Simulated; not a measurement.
# C₄H₂F₂Si: one molecule under many settings

Aim: run C₄H₂F₂Si under a spread of inputs, and see what each costs and gives.

Method: the settings change from run to run; program: unnamed code, Gaussian basis.

**1. The relaxed structure**

An earlier PBE0-D4 in a triple-zeta def2 set relaxation fixed the geometry.

SMILES `C#C[Si](F)(F)C#C`, 9 atoms, charge 0, spin multiplicity 1.

Atoms are counted from 1 here; the program's logs count them from 0.

Bond lengths: C1–C2 1.205 Å, C1–H8 1.067 Å, C2–Si3 1.802 Å, Si3–F4 1.578 Å, Si3–F5 1.578 Å, Si3–C6 1.802 Å, C6–C7 1.205 Å, C7–H9 1.067 Å. Angles: C2–C1–H8 179.8°, C1–C2–Si3 178.9°, C2–Si3–F4 109.4°, C2–Si3–F5 109.4°, C2–Si3–C6 112.0°, F4–Si3–F5 107.2°, F4–Si3–C6 109.4°, F5–Si3–C6 109.4°, Si3–C6–C7 178.8°, C6–C7–H9 179.8°.

**2. revPBE/ANO-RCC-VTZP**

This run has the search for lower states set to full.

Contents of in.yaml:

```yaml
crystal:
  periodic: [false, false, false]
  atoms:
    - {symbol: C, position_ang: [0.701351, -2.470246, 0.470684]}
    - {symbol: C, position_ang: [0.551982, -1.400132, -0.061875]}
    - {symbol: Si, position_ang: [0.310968, 0.212613, -0.829460]}
    - {symbol: F, position_ang: [-0.471864, 0.033814, -2.188124]}
    - {symbol: F, position_ang: [1.715843, 0.840941, -1.179170]}
    - {symbol: C, position_ang: [-0.599074, 1.341837, 0.240539]}
    - {symbol: C, position_ang: [-1.208391, 2.079182, 0.972749]}
    - {symbol: H, position_ang: [0.835412, -3.418920, 0.939178]}
    - {symbol: H, position_ang: [-1.747725, 2.734713, 1.618378]}
basis:
  gaussian: {orbitals: ANO-RCC-VTZP}
hamiltonian: {xc: {name: revPBE}}
scf: {lower_state_search: full}
output: {forces: true}
```

The run is started by

```
dft run in.yaml --threads 4 --pin off --events-out ev --progress --plain --max-ram 10444MiB
```

The log of the run (excerpt; [...] marks lines left out):

```text
Functional definition: revPBE
  name "revPBE"
  cite "Zhang & Yang, Phys. Rev. Lett. 80, 890 (1998) doi:10.1103/PhysRevLett.80.890"
  cite "Perdew, Burke & Ernzerhof, Phys. Rev. Lett. 77, 3865 (1996) doi:10.1103/PhysRevLett.77.3865"
[...]
1705 factors; their error is unknown
[...]
mean field -17515.21312040 eV, -643.6722099370 hartree, gradient 4.0e-5 eV, S^2 0.000000; 0 other end points of the search recorded, 0 dependent functions left out
[...]
reference -17515.21320301 eV, -643.6722129728 hartree; 29, 29 occupied and 213, 213 virtual orbitals, 1705 factors
Total energy: -17515.21320301 eV, -643.6722129728 hartree
Relativity: scalar
Atom 0 at     0.701351    -2.470246     0.470684 Å, force     0.141943    -1.012568     0.502365 eV/Å
Atom 1 at     0.551982    -1.400132    -0.061875 Å, force    -0.113639     0.842448    -0.427572 eV/Å
Atom 2 at     0.310968     0.212613    -0.829460 Å, force    -0.327046    -0.236219     0.897753 eV/Å
Atom 3 at    -0.471864     0.033814    -2.188124 Å, force    -0.616244    -0.143156    -1.047547 eV/Å
Atom 4 at     1.715843     0.840941    -1.179170 Å, force     1.092175     0.487123    -0.259660 eV/Å
Atom 5 at    -0.599074     1.341837     0.240539 Å, force     0.481889    -0.576239    -0.583996 eV/Å
Atom 6 at    -1.208391     2.079182     0.972749 Å, force    -0.576307     0.698448     0.691071 eV/Å
Atom 7 at     0.835412    -3.418920     0.939178 Å, force     0.027712    -0.194536     0.095595 eV/Å
Atom 8 at    -1.747725     2.734713     1.618378 Å, force    -0.110482     0.134699     0.131991 eV/Å
Dipole moment:    -0.174424    -0.126128     0.479361 e Å
```

Run time: 5.5 s. Hardware: 4 threads of Arm Neoverse V2, shared host; peak memory 0.5 GiB.

Largest force 1.224 eV/Å, dipole 2.52 D.

**3. B3LYP5/6-31G**

in.yaml, as its differences from that of step 2:

```diff
@@ -13,5 +13,3 @@
 basis:
-  gaussian: {orbitals: ANO-RCC-VTZP}
-hamiltonian: {xc: {name: revPBE}}
-scf: {lower_state_search: full}
-output: {forces: true}
+  gaussian: {orbitals: 6-31G}
+hamiltonian: {xc: {name: B3LYP5}}
```

Launched as before.

The log of the run (excerpt; [...] marks lines left out):

```text
Functional definition: B3LYP5
  name "B3LYP5"
  cite "Stephens, Devlin, Chabalowski & Frisch, J. Phys. Chem. 98, 11623 (1994) doi:10.1021/j100096a001"
  cite "Becke, Phys. Rev. A 38, 3098 (1988) doi:10.1103/PhysRevA.38.3098"
  cite "Lee, Yang & Parr, Phys. Rev. B 37, 785 (1988) doi:10.1103/PhysRevB.37.785"
  cite "Vosko, Wilk & Nusair, Can. J. Phys. 58, 1200 (1980) doi:10.1139/p80-159"
[...]
862 factors; integrals over basis functions are off by at most 2.1e-4 eV
[...]
mean field -17481.73862437 eV, -642.4420448977 hartree, gradient 6.0e-5 eV, S^2 0.000000; 0 other end points of the search recorded, 0 dependent functions left out
reference -17481.73888015 eV, -642.4420542972 hartree; 29, 29 occupied and 42, 42 virtual orbitals, 862 factors
Total energy: -17481.73888015 eV, -642.4420542972 hartree
```

It took 0.75 s on 4 threads of Arm Neoverse V2, shared host.

**4. SPW92/x2c-TZVPPall**

Options: multiplicity 3, atoms shaken by 0.03 Å.

Contents of in.yaml:

```yaml
crystal:
  periodic: [false, false, false]
  atoms:
    - {symbol: C, position_ang: [0.707137, -2.479613, 0.491129]}
    - {symbol: C, position_ang: [0.526898, -1.390201, -0.051246]}
    - {symbol: Si, position_ang: [0.350710, 0.204232, -0.769740]}
    - {symbol: F, position_ang: [-0.487154, 0.027501, -2.190867]}
    - {symbol: F, position_ang: [1.682827, 0.803141, -1.171842]}
    - {symbol: C, position_ang: [-0.594152, 1.344525, 0.250170]}
    - {symbol: C, position_ang: [-1.194971, 2.092343, 0.970526]}
    - {symbol: H, position_ang: [0.784391, -3.374278, 0.996338]}
    - {symbol: H, position_ang: [-1.799121, 2.761471, 1.661317]}
basis:
  gaussian: {orbitals: x2c-TZVPPall}
magnetization: {spin_polarized: true, initial_magnetization: 2}
hamiltonian: {xc: {name: SPW92}}
output: {forces: true}
```

Launched as before.

The log of the run (excerpt; [...] marks lines left out):

```text
Functional definition: SPW92
  name "SPW92"
  cite "Dirac, Proc. Camb. Phil. Soc. 26, 376 (1930) doi:10.1017/S0305004100016108"
  cite "Slater, Phys. Rev. 81, 385 (1951) doi:10.1103/PhysRev.81.385"
  cite "Perdew & Wang, Phys. Rev. B 45, 13244 (1992) doi:10.1103/PhysRevB.45.13244"
[...]
1452 factors; their error is unknown
[...]
mean field -17409.30643000 eV, -639.7802108506 hartree, gradient 5.4e-8 eV, S^2 2.002636; 10 other end points of the search recorded, 0 dependent functions left out
[...]
reference -17409.30646999 eV, -639.7802123205 hartree; 30, 28 occupied and 226, 228 virtual orbitals, 1452 factors
Total energy: -17409.30646999 eV, -639.7802123205 hartree
Relativity: scalar
Atom 0 at     0.707137    -2.479613     0.491129 Å, force     0.443110    -3.139659     1.280414 eV/Å
Atom 1 at     0.526898    -1.390201    -0.051246 Å, force    -0.495382     4.667107    -2.216659 eV/Å
Atom 2 at     0.350710     0.204232    -0.769740 Å, force    -3.578943    -1.020094    -1.184201 eV/Å
Atom 3 at    -0.487154     0.027501    -2.190867 Å, force     0.754470     0.198455     1.651605 eV/Å
Atom 4 at     1.682827     0.803141    -1.171842 Å, force     2.460995     1.104893    -0.432646 eV/Å
Atom 5 at    -0.594152     1.344525     0.250170 Å, force     2.035935    -2.254394    -2.339630 eV/Å
Atom 6 at    -1.194971     2.092343     0.970526 Å, force    -2.854278     3.150087     3.308817 eV/Å
Atom 7 at     0.784391    -3.374278     0.996338 Å, force     0.174516    -1.598410     1.078728 eV/Å
Atom 8 at    -1.799121     2.761471     1.661317 Å, force     1.059577    -1.107987    -1.146429 eV/Å
Dipole moment:    -0.132549    -0.122398     0.684183 e Å
```

Wall time 15 s (4 threads of Arm Neoverse V2, shared host); peak memory 0.91 GiB.

Largest force 5.387 eV/Å, dipole 3.40 D, ⟨S²⟩ 2.003.

**5. B3LYP5/6-31G**

This run has a grid of angular degree 23.

Contents of in.yaml:

```yaml
crystal:
  periodic: [false, false, false]
  atoms:
    - {symbol: C, position_ang: [0.701351, -2.470246, 0.470684]}
    - {symbol: C, position_ang: [0.551982, -1.400132, -0.061875]}
    - {symbol: Si, position_ang: [0.310968, 0.212613, -0.829460]}
    - {symbol: F, position_ang: [-0.471864, 0.033814, -2.188124]}
    - {symbol: F, position_ang: [1.715843, 0.840941, -1.179170]}
    - {symbol: C, position_ang: [-0.599074, 1.341837, 0.240539]}
    - {symbol: C, position_ang: [-1.208391, 2.079182, 0.972749]}
    - {symbol: H, position_ang: [0.835412, -3.418920, 0.939178]}
    - {symbol: H, position_ang: [-1.747725, 2.734713, 1.618378]}
basis:
  gaussian: {orbitals: 6-31G, final_grid: {core_spheres: 8, valence_spheres: 7, degree: 23}}
hamiltonian: {xc: {name: B3LYP5}}
output: {forces: true}
```

The command is unchanged.

The log of the run (excerpt; [...] marks lines left out):

```text
Functional definition: B3LYP5
  name "B3LYP5"
  cite "Stephens, Devlin, Chabalowski & Frisch, J. Phys. Chem. 98, 11623 (1994) doi:10.1021/j100096a001"
  cite "Becke, Phys. Rev. A 38, 3098 (1988) doi:10.1103/PhysRevA.38.3098"
  cite "Lee, Yang & Parr, Phys. Rev. B 37, 785 (1988) doi:10.1103/PhysRevB.37.785"
  cite "Vosko, Wilk & Nusair, Can. J. Phys. 58, 1200 (1980) doi:10.1139/p80-159"
[...]
862 factors; integrals over basis functions are off by at most 2.1e-4 eV
[...]
mean field -17481.73971817 eV, -642.4420850942 hartree, gradient 2.8e-5 eV, S^2 0.000000; 0 other end points of the search recorded, 0 dependent functions left out
[...]
reference -17481.73991625 eV, -642.4420923732 hartree; 29, 29 occupied and 42, 42 virtual orbitals, 862 factors
Total energy: -17481.73991625 eV, -642.4420923732 hartree
Atom 0 at     0.701351    -2.470246     0.470684 Å, force     0.193678    -1.258143     0.586779 eV/Å
Atom 1 at     0.551982    -1.400132    -0.061875 Å, force    -0.118526     0.684814    -0.290911 eV/Å
Atom 2 at     0.310968     0.212613    -0.829460 Å, force    -1.318141    -0.952428     3.619698 eV/Å
Atom 3 at    -0.471864     0.033814    -2.188124 Å, force    -1.937728    -0.436051    -3.422052 eV/Å
Atom 4 at     1.715843     0.840941    -1.179170 Å, force     3.514184     1.575328    -0.907671 eV/Å
Atom 5 at    -0.599074     1.341837     0.240539 Å, force     0.377714    -0.497386    -0.421299 eV/Å
Atom 6 at    -1.208391     2.079182     0.972749 Å, force    -0.706790     0.886977     0.823467 eV/Å
Atom 7 at     0.835412    -3.418920     0.939178 Å, force    -0.000378    -0.005895     0.005508 eV/Å
Atom 8 at    -1.747725     2.734713     1.618378 Å, force    -0.004013     0.002784     0.006481 eV/Å
Dipole moment:    -0.247703    -0.179109     0.680697 e Å
```

Wall time 0.65 s (4 threads of Arm Neoverse V2, shared host).

Largest force 3.968 eV/Å, dipole 3.58 D.

**6. BLYP/def2-SVPD**

This run has multiplicity 3, restricted open-shell orbitals, finite nuclei, D3(BJ) dispersion, high accuracy.

in.yaml, as its differences from that of step 5:

```diff
@@ -13,4 +13,5 @@
 basis:
-  gaussian: {orbitals: 6-31G, final_grid: {core_spheres: 8, valence_spheres: 7, degree: 23}}
-hamiltonian: {xc: {name: B3LYP5}}
-output: {forces: true}
+  gaussian: {orbitals: def2-SVPD, nuclear_model: gaussian}
+magnetization: {spin_polarized: false, initial_magnetization: 2}
+hamiltonian: {xc: {name: BLYP}, dispersion: d3bj}
+accuracy: high
```

Launched as before.

The log of the run (excerpt; [...] marks lines left out):

```text
Functional definition: BLYP
  name "BLYP"
  cite "Becke, Phys. Rev. A 38, 3098 (1988) doi:10.1103/PhysRevA.38.3098"
  cite "Lee, Yang & Parr, Phys. Rev. B 37, 785 (1988) doi:10.1103/PhysRevB.37.785"
[...]
3176 factors; integrals over basis functions are off by at most 3.5e-9 eV
[...]
mean field -17475.60599347 eV, -642.2166748689 hartree, gradient 3.0e-8 eV, S^2 2.000000; 12 other end points of the search recorded, 0 dependent functions left out
reference -17475.60605801 eV, -642.2166772405 hartree; 30, 28 occupied and 136, 138 virtual orbitals, 3176 factors
Total energy: -17476.04912252 eV, -642.2329595612 hartree
```

Run time: 44 s. Hardware: 4 threads of Arm Neoverse V2, shared host; peak memory 0.86 GiB.

**7. r2SCAN50/def2-SVPD**

This run has atoms shaken by 0.15 Å, D3(BJ) with three-body dispersion.

Contents of in.yaml:

```yaml
crystal:
  periodic: [false, false, false]
  atoms:
    - {symbol: C, position_ang: [0.771396, -2.717727, 0.430972]}
    - {symbol: C, position_ang: [0.643742, -1.482806, 0.202897]}
    - {symbol: Si, position_ang: [0.209849, 0.043182, -0.756769]}
    - {symbol: F, position_ang: [-0.495274, 0.051277, -2.341108]}
    - {symbol: F, position_ang: [1.655791, 0.627620, -0.946644]}
    - {symbol: C, position_ang: [-0.552989, 1.320688, 0.377755]}
    - {symbol: C, position_ang: [-1.523210, 2.047310, 1.071940]}
    - {symbol: H, position_ang: [0.842919, -3.043281, 0.880715]}
    - {symbol: H, position_ang: [-1.838994, 2.770645, 1.544680]}
basis:
  gaussian: {orbitals: def2-SVPD}
hamiltonian: {xc: {name: r2SCAN50}, dispersion: d3bjatm}
```

Launched as before.

The log of the run (excerpt; [...] marks lines left out):

```text
Functional definition: r2SCAN50
  name "r2SCAN50"
  cite "Bursch, Neugebauer, Ehlert & Grimme, J. Chem. Phys. 156, 134105 (2022) doi:10.1063/5.0086040"
  cite "Furness, Kaplan, Ning, Perdew & Sun, J. Phys. Chem. Lett. 11, 8208 (2020) doi:10.1021/acs.jpclett.0c02405"
  cite "Furness, Kaplan, Ning, Perdew & Sun, J. Phys. Chem. Lett. 11, 9248 (2020) doi:10.1021/acs.jpclett.0c03077"
  parent r2scan
[...]
1573 factors; their error is unknown
[...]
mean field -17453.14577567 eV, -641.3912770888 hartree, gradient 5.5e-5 eV, S^2 0.000000; 0 other end points of the search recorded, 0 dependent functions left out
reference -17453.14578884 eV, -641.3912775726 hartree; 29, 29 occupied and 137, 137 virtual orbitals, 1573 factors
Total energy: -17453.22177625 eV, -641.3940700587 hartree
```

Run time: 3.5 s. Hardware: 4 threads of Arm Neoverse V2, shared host; peak memory 0.38 GiB.

**8. revPBE0/def2-SVP**

This run has unrestricted orbitals, finite nuclei, D4 dispersion.

Contents of in.yaml:

```yaml
crystal:
  periodic: [false, false, false]
  atoms:
    - {symbol: C, position_ang: [0.701351, -2.470246, 0.470684]}
    - {symbol: C, position_ang: [0.551982, -1.400132, -0.061875]}
    - {symbol: Si, position_ang: [0.310968, 0.212613, -0.829460]}
    - {symbol: F, position_ang: [-0.471864, 0.033814, -2.188124]}
    - {symbol: F, position_ang: [1.715843, 0.840941, -1.179170]}
    - {symbol: C, position_ang: [-0.599074, 1.341837, 0.240539]}
    - {symbol: C, position_ang: [-1.208391, 2.079182, 0.972749]}
    - {symbol: H, position_ang: [0.835412, -3.418920, 0.939178]}
    - {symbol: H, position_ang: [-1.747725, 2.734713, 1.618378]}
basis:
  gaussian: {orbitals: def2-SVP, nuclear_model: gaussian}
magnetization: {spin_polarized: true, initial_magnetization: 0}
hamiltonian: {xc: {name: revPBE0}, dispersion: d4}
```

Launched as before.

The log of the run (excerpt; [...] marks lines left out):

```text
Functional definition: revPBE0
  name "revPBE0"
  cite "Zhang & Yang, Phys. Rev. Lett. 80, 890 (1998) doi:10.1103/PhysRevLett.80.890"
  cite "Adamo & Barone, J. Chem. Phys. 110, 6158 (1999) doi:10.1063/1.478522"
  cite "Perdew, Burke & Ernzerhof, Phys. Rev. Lett. 77, 3865 (1996) doi:10.1103/PhysRevLett.77.3865"
[...]
1104 factors; integrals over basis functions are off by at most 1.2e-3 eV
[...]
mean field -17475.61788147 eV, -642.2171117449 hartree, gradient 3.4e-5 eV, S^2 0.000000; 0 other end points of the search recorded, 0 dependent functions left out
reference -17475.61791265 eV, -642.2171128905 hartree; 29, 29 occupied and 83, 83 virtual orbitals, 1104 factors
Total energy: -17476.14023961 eV, -642.2363080523 hartree
```

Wall time 1.6 s (4 threads of Arm Neoverse V2, shared host); peak memory 0.33 GiB.

⟨S²⟩ 0.000.

**9. r2SCAN50/def2-mTZVPP**

Set apart from the defaults: multiplicity 3, restricted open-shell orbitals, D3(BJ) dispersion, high accuracy.

in.yaml, as its differences from that of step 8:

```diff
@@ -13,4 +13,5 @@
 basis:
-  gaussian: {orbitals: def2-SVP, nuclear_model: gaussian}
-magnetization: {spin_polarized: true, initial_magnetization: 0}
-hamiltonian: {xc: {name: revPBE0}, dispersion: d4}
+  gaussian: {orbitals: def2-mTZVPP}
+magnetization: {spin_polarized: false, initial_magnetization: 2}
+hamiltonian: {xc: {name: r2SCAN50}, dispersion: d3bj}
+accuracy: high
```

The command is unchanged.

The log of the run (excerpt; [...] marks lines left out):

```text
Warning: the engine holds no damping parameters fitted to this dispersion correction and functional, so the run takes those fitted to r2scan50 beside the three-body term, which d3bj leaves out (hamiltonian.dispersion, under Limitations)
Functional definition: r2SCAN50
  name "r2SCAN50"
  cite "Bursch, Neugebauer, Ehlert & Grimme, J. Chem. Phys. 156, 134105 (2022) doi:10.1063/5.0086040"
  cite "Furness, Kaplan, Ning, Perdew & Sun, J. Phys. Chem. Lett. 11, 8208 (2020) doi:10.1021/acs.jpclett.0c02405"
  cite "Furness, Kaplan, Ning, Perdew & Sun, J. Phys. Chem. Lett. 11, 9248 (2020) doi:10.1021/acs.jpclett.0c03077"
  parent r2scan
[...]
3099 factors; integrals over basis functions are off by at most 2.1e-8 eV
[...]
mean field -17483.00120679 eV, -642.4884439456 hartree, gradient 2.4e-8 eV, S^2 2.000000; 8 other end points of the search recorded, 0 dependent functions left out
reference -17483.00120826 eV, -642.4884439996 hartree; 30, 28 occupied and 131, 133 virtual orbitals, 3099 factors
Total energy: -17483.07840816 eV, -642.4912810437 hartree
```

Run time: 5.6 min. Hardware: 4 threads of Arm Neoverse V2, shared host; peak memory 1.4 GiB.

**10. r2SCAN/def2-TZVPP**

This run has relativity set to scalar.

in.yaml, as its differences from that of step 9:

```diff
@@ -13,5 +13,4 @@
 basis:
-  gaussian: {orbitals: def2-mTZVPP}
-magnetization: {spin_polarized: false, initial_magnetization: 2}
-hamiltonian: {xc: {name: r2SCAN50}, dispersion: d3bj}
-accuracy: high
+  gaussian: {orbitals: def2-TZVPP}
+hamiltonian: {xc: {name: r2SCAN}, pseudopotentials: {relativity: scalar}}
+output: {forces: true}
```

The command is unchanged.

The log of the run (excerpt; [...] marks lines left out):

```text
Functional definition: r2SCAN
  name "r2SCAN"
  cite "Furness, Kaplan, Ning, Perdew & Sun, J. Phys. Chem. Lett. 11, 8208 (2020) doi:10.1021/acs.jpclett.0c02405"
  cite "Furness, Kaplan, Ning, Perdew & Sun, J. Phys. Chem. Lett. 11, 9248 (2020) doi:10.1021/acs.jpclett.0c03077"
  parent r2scan
[...]
1438 factors; their error is unknown
[...]
mean field -17512.12413956 eV, -643.5586919848 hartree, gradient 5.8e-5 eV, S^2 0.000000; 0 other end points of the search recorded, 0 dependent functions left out
[...]
reference -17512.12415172 eV, -643.5586924315 hartree; 29, 29 occupied and 227, 227 virtual orbitals, 1438 factors
Total energy: -17512.12415172 eV, -643.5586924315 hartree
Relativity: scalar
Atom 0 at     0.701351    -2.470246     0.470684 Å, force     0.048300    -0.345748     0.171716 eV/Å
Atom 1 at     0.551982    -1.400132    -0.061875 Å, force    -0.047746     0.350473    -0.176557 eV/Å
Atom 2 at     0.310968     0.212613    -0.829460 Å, force    -0.054157    -0.039017     0.148318 eV/Å
Atom 3 at    -0.471864     0.033814    -2.188124 Å, force    -0.027578    -0.005490    -0.055025 eV/Å
Atom 4 at     1.715843     0.840941    -1.179170 Å, force     0.053928     0.024560    -0.017457 eV/Å
Atom 5 at    -0.599074     1.341837     0.240539 Å, force     0.200350    -0.240430    -0.241421 eV/Å
Atom 6 at    -1.208391     2.079182     0.972749 Å, force    -0.196945     0.238372     0.235929 eV/Å
Atom 7 at     0.835412    -3.418920     0.939178 Å, force    -0.007402     0.054665    -0.027690 eV/Å
Atom 8 at    -1.747725     2.734713     1.618378 Å, force     0.031249    -0.037385    -0.037812 eV/Å
Dipole moment:    -0.178331    -0.128955     0.490104 e Å
```

Run time: 3.9 s. Hardware: 4 threads of Arm Neoverse V2, shared host; peak memory 0.37 GiB.

Largest force 0.395 eV/Å, dipole 2.58 D.

**11. All runs side by side**

| level | charge | multiplicity | geometry | functions | energy (eV) | time |
| --- | --- | --- | --- | --- | --- | --- |
| revPBE/ANO-RCC-VTZP | 0 | 1 | relaxed | 242 | -17515.213 | 5.5 s |
| B3LYP5/6-31G | 0 | 1 | relaxed | 71 | -17481.739 | 0.75 s |
| SPW92/x2c-TZVPPall | 0 | 3 | shaken | 256 | -17409.306 | 15 s |
| B3LYP5/6-31G | 0 | 1 | relaxed | 71 | -17481.740 | 0.65 s |
| BLYP/def2-SVPD | 0 | 3 | relaxed | 166 | -17476.049 | 44 s |
| r2SCAN50/def2-SVPD | 0 | 1 | shaken | 166 | -17453.222 | 3.5 s |
| revPBE0/def2-SVP | 0 | 1 | relaxed | 112 | -17476.140 | 1.6 s |
| r2SCAN50/def2-mTZVPP | 0 | 3 | relaxed | 161 | -17483.078 | 5.6 min |
| r2SCAN/def2-TZVPP | 0 | 1 | relaxed | 256 | -17512.124 | 3.9 s |

**12. Results**

| quantity | value |
| --- | --- |
| runs | 9 |
| quickest | B3LYP5/6-31G, 0.65 s |
| slowest | r2SCAN50/def2-mTZVPP, 5.6 min |
| spread of total energies, same state and geometry | 39.1 eV |
| dipole, same state and geometry | 2.52 to 3.58 D |

**Reading.** r2SCAN50/def2-mTZVPP took 515 times as long as B3LYP5/6-31G. The jobs differ in tasks and options as well as level. Total energies at one charge and spin differ by 39 eV between levels, so only differences within one level mean anything. Some of these runs are scalar-relativistic and others not, which shifts the totals of all-electron atoms past neon by eV; core potentials, where a basis has them, take the core out of the total altogether. At the PBE0-D4/def2-TZVP geometry and in the same state, runs without warnings or point charges leave forces up to 3.97 eV/Å (B3LYP5/6-31G). At that geometry and state the dipole changes by 42 % between the lowest and highest value.
